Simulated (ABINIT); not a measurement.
# CdPbS2 (P4/mmm) in ABINIT: reference runs

Aim: a first look at CdPbS2 with PBEsol, on the cell as given.

All numbers are computed with ABINIT 10.8.3 (patched build); they aren't measurements. Logs are shortened: lines on timing, memory, paths and dates and some standing lists are left out, and cuts for length are marked. The log counts tension as positive stress, the text compression.

## (1) The structure

Symmetry: P4/mmm, No. 123, tetragonal system. Conventional cell: a = 4.092 Å, b = 4.092 Å, c = 5.794 Å, α = 90.00°, β = 90.00°, γ = 90.00°. Pb (site symmetry 4/mmm) has 6 S at 2.89 to 2.90 Å as nearest neighbours. Cd (site symmetry 4/mmm) has 6 S at 2.89 to 2.90 Å as nearest neighbours. S (site symmetry 4/mmm) has 4 Cd at 2.89 Å and 2 Pb at 2.90 Å as nearest neighbours. S (site symmetry 4/mmm) is surrounded by 4 Pb at 2.89 Å and 2 Cd at 2.90 Å.

The cell comes from a database or a generator and needn't be the stable form of this composition.

## (2) Single point, PBEsol

Contents of run.abi:

```
# Pseudopotentials
pp_dirpath "./"
pseudos "Pb.upf, Cd.upf, S.upf"

# Structure
acell 7.7319675067 7.7319675067 10.9498800791
rprim
     1.0000000000     0.0000000000     0.0000000000
     0.0000000000     1.0000000000     0.0000000000
     0.0000000000     0.0000000000     1.0000000000
ntypat 3
znucl 82 48 16
natom 4
typat 1 2 3 3
xred
     0.5000000000     0.5000000000     0.5000000000
     0.0000000000     0.0000000000     0.0000000000
     0.5000000000     0.5000000000     0.0000000000
     0.0000000000     0.0000000000     0.5000000000

# Plane-wave basis
ecut 51.0

# k points
kptopt 1
ngkpt 7 7 5
nshiftk 1
shiftk 0.0 0.0 0.0

# Exchange and correlation
ixc -116133

# Bands and occupations
nband 28
occopt 3
tsmear 0.00183747

# SCF cycle
nstep 100
tolvrs 1.0e-10

# Output
iomode 3
prtwf 0
prteig 0
prtebands 0
enunit 2
prtden 1
prtvha 1
prtvclmb 1
prtpot 1
prtelf 1
```

Potentials or basis: PseudoDojo NC SR PBEsol v0.4.1 standard.

Command:

```
> mpirun --bind-to none -np 4 abinit run.abi > log 2>&1
```

run.abo:

```text
.Version 10.8.3 of ABINIT
 Symmetries : space group P4/m m m (#123); Bravais tP (primitive tetrag.)
================================================================================
 Values of the parameters that define the memory need of the present run
     intxc =       0    ionmov =       0      iscf =       7    lmnmax =       6
     lnmax =       6     mgfft =      72  mpssoang =       3    mqgrid =    3521
     natom =       4  nloc_mem =       1    nspden =       1   nspinor =       1
    nsppol =       1      nsym =      16    n1xccc =    2501    ntypat =       3
    occopt =       3   xclevel =       2
       mpw =       11435          nfft =      180000          nkpt =          30
================================================================================
================================================================================

--------------------------------------------------------------------------------
------------- Echo of variables that govern the present computation ------------
--------------------------------------------------------------------------------
 -outvars: echo values of preprocessed input variables --------
            acell      7.7319675067E+00  7.7319675067E+00  1.0949880079E+01 Bohr
              amu      2.07200000E+02  1.12411000E+02  3.20660000E+01
             ecut      5.10000000E+01 Hartree
           enunit           2
              ixc     -116133
         kptrlatt        7    0    0      0    7    0      0    0    5
          kptrlen      5.41237725E+01
            natom           4
            nband          28
            ngfft          50      50      72
             nkpt          30
            nstep         100
             nsym          16
           ntypat           3
           occopt           3
        prtebands           0
           prteig           0
           prtelf           1
           prtpot           1
         prtvclmb           1
           prtvha           1
            prtwf           0
          spgroup         123
           tolvrs      1.00000000E-10
           tsmear      1.83747000E-03 Hartree
            typat      1  2  3  3
           xangst      2.0457904986E+00  2.0457904986E+00  2.8972134980E+00
                       0.0000000000E+00  0.0000000000E+00  0.0000000000E+00
                       2.0457904986E+00  2.0457904986E+00  0.0000000000E+00
                       0.0000000000E+00  0.0000000000E+00  2.8972134980E+00
            xcart      3.8659837533E+00  3.8659837533E+00  5.4749400395E+00
                       0.0000000000E+00  0.0000000000E+00  0.0000000000E+00
                       3.8659837533E+00  3.8659837533E+00  0.0000000000E+00
                       0.0000000000E+00  0.0000000000E+00  5.4749400395E+00
             xred      5.0000000000E-01  5.0000000000E-01  5.0000000000E-01
                       0.0000000000E+00  0.0000000000E+00  0.0000000000E+00
[... 159 lines left out ...]
    3     -0.00000000000000    -0.00000000000000    -0.00000000000000
    4     -0.00000000000000    -0.00000000000000    -0.00000000000000
 frms,max,avg= 0.0000000E+00 0.0000000E+00   0.000E+00  0.000E+00  0.000E+00 h/b

 cartesian forces (eV/Angstrom) at end:
    1     -0.00000000000000    -0.00000000000000    -0.00000000000000
    2     -0.00000000000000    -0.00000000000000    -0.00000000000000
    3     -0.00000000000000    -0.00000000000000    -0.00000000000000
    4     -0.00000000000000    -0.00000000000000    -0.00000000000000
 frms,max,avg= 0.0000000E+00 0.0000000E+00   0.000E+00  0.000E+00  0.000E+00 e/A
 length scales=  7.731967506700  7.731967506700 10.949880079100 bohr
              =  4.091580997212  4.091580997212  5.794426996049 angstroms
 Fermi (or HOMO) energy (hartree) =   0.19058   Average Vxc (hartree)=  -0.37695
 Eigenvalues (hartree) for nkpt=  30  k points:
 kpt#   1, nband= 28, wtk=  0.00408, kpt=  0.0000  0.0000  0.0000 (reduced coord)
  -3.57019   -2.14053   -2.14040   -2.14040   -0.41735   -0.41437   -0.41264   -0.41192
  -0.41192   -0.30179   -0.24890   -0.11699   -0.11390   -0.11237   -0.11237   -0.10486
  -0.03488    0.00995    0.07571    0.07571    0.12627    0.12763    0.12763    0.15548
   0.35181    0.41754    0.41754    0.41755
      occupation numbers for kpt#   1
   2.00000    2.00000    2.00000    2.00000    2.00000    2.00000    2.00000    2.00000
   2.00000    2.00000    2.00000    2.00000    2.00000    2.00000    2.00000    2.00000
   2.00000    2.00000    2.00000    2.00000    2.00000    2.00000    2.00000    2.00000
   0.00000    0.00000    0.00000    0.00000
 prteigrs : prtvol=0 or 1, do not print more k-points.

 Fermi (or HOMO) energy (eV) =   5.18595   Average Vxc (eV)= -10.25728
 Eigenvalues (   eV  ) for nkpt=  30  k points:
 kpt#   1, nband= 28, wtk=  0.00408, kpt=  0.0000  0.0000  0.0000 (reduced coord)
 -97.14988  -58.24668  -58.24313  -58.24313  -11.35663  -11.27561  -11.22847  -11.20904
 -11.20904   -8.21204   -6.77283   -3.18333   -3.09926   -3.05776   -3.05776   -2.85347
  -0.94903    0.27082    2.06004    2.06004    3.43593    3.47290    3.47290    4.23075
   9.57322   11.36173   11.36175   11.36225
 prteigrs : prtvol=0 or 1, do not print more k-points.

--- !EnergyTerms
iteration_state     : {dtset: 1, }
comment             : Components of total free energy in Hartree
kinetic             :  1.03605116944049E+02
hartree             :  7.80360504731917E+01
xc                  : -5.01198935329010E+01
Ewald energy        : -1.58381864358766E+02
psp_core            :  5.97509694603808E+00
local_psp           : -2.39357141123882E+02
non_local_psp       : -7.33505416278291E+00
internal            : -2.67577688815053E+02
'-kT*entropy'       : -1.53961155170521E-04
total_energy        : -2.67577842776208E+02
total_energy_eV     : -7.28116403064978E+03
band_energy         : -2.53730409694898E+01
...

 Cartesian components of stress tensor (hartree/bohr^3)
  sigma(1 1)=  1.21809556E-04  sigma(3 2)=  0.00000000E+00
  sigma(2 2)=  1.21809556E-04  sigma(3 1)=  0.00000000E+00
  sigma(3 3)=  1.31123722E-04  sigma(2 1)=  0.00000000E+00

-Cartesian components of stress tensor (GPa)         [Pressure= -3.6751E+00 GPa]
- sigma(1 1)=  3.58376085E+00  sigma(3 2)=  0.00000000E+00
- sigma(2 2)=  3.58376085E+00  sigma(3 1)=  0.00000000E+00
- sigma(3 3)=  3.85779309E+00  sigma(2 1)=  0.00000000E+00

== END DATASET(S) ==============================================================
================================================================================

 -outvars: echo values of variables after computation  --------
            acell      7.7319675067E+00  7.7319675067E+00  1.0949880079E+01 Bohr
           etotal     -2.6757784278E+02
            fcart     -0.0000000000E+00 -0.0000000000E+00 -0.0000000000E+00
                      -0.0000000000E+00 -0.0000000000E+00 -0.0000000000E+00
                      -0.0000000000E+00 -0.0000000000E+00 -0.0000000000E+00
                      -0.0000000000E+00 -0.0000000000E+00 -0.0000000000E+00
           strten      1.2180955552E-04  1.2180955552E-04  1.3112372213E-04
                       0.0000000000E+00  0.0000000000E+00  0.0000000000E+00
           xangst      2.0457904986E+00  2.0457904986E+00  2.8972134980E+00
                       0.0000000000E+00  0.0000000000E+00  0.0000000000E+00
                       2.0457904986E+00  2.0457904986E+00  0.0000000000E+00
                       0.0000000000E+00  0.0000000000E+00  2.8972134980E+00
             xred      5.0000000000E-01  5.0000000000E-01  5.0000000000E-01
                       0.0000000000E+00  0.0000000000E+00  0.0000000000E+00
                       5.0000000000E-01  5.0000000000E-01  0.0000000000E+00
                       0.0000000000E+00  0.0000000000E+00  5.0000000000E-01
 Calculation completed.
```

Run time: 3.1 min. Hardware: 4 MPI ranks of Arm Neoverse V1, shared host; peak memory 0.56 GiB.

What came out:

```
Free energy                                           : -7281.1640 eV
Pressure                                              : -3.7 GPa
Band gap on the k mesh                                : none (metal or under the smearing width)
Valence electrons inside the program's atomic spheres : Pb 10.05; Cd 17.11; S 3.80, 3.82
```

Spin-orbit coupling is left out, which matters for the levels of Pb.
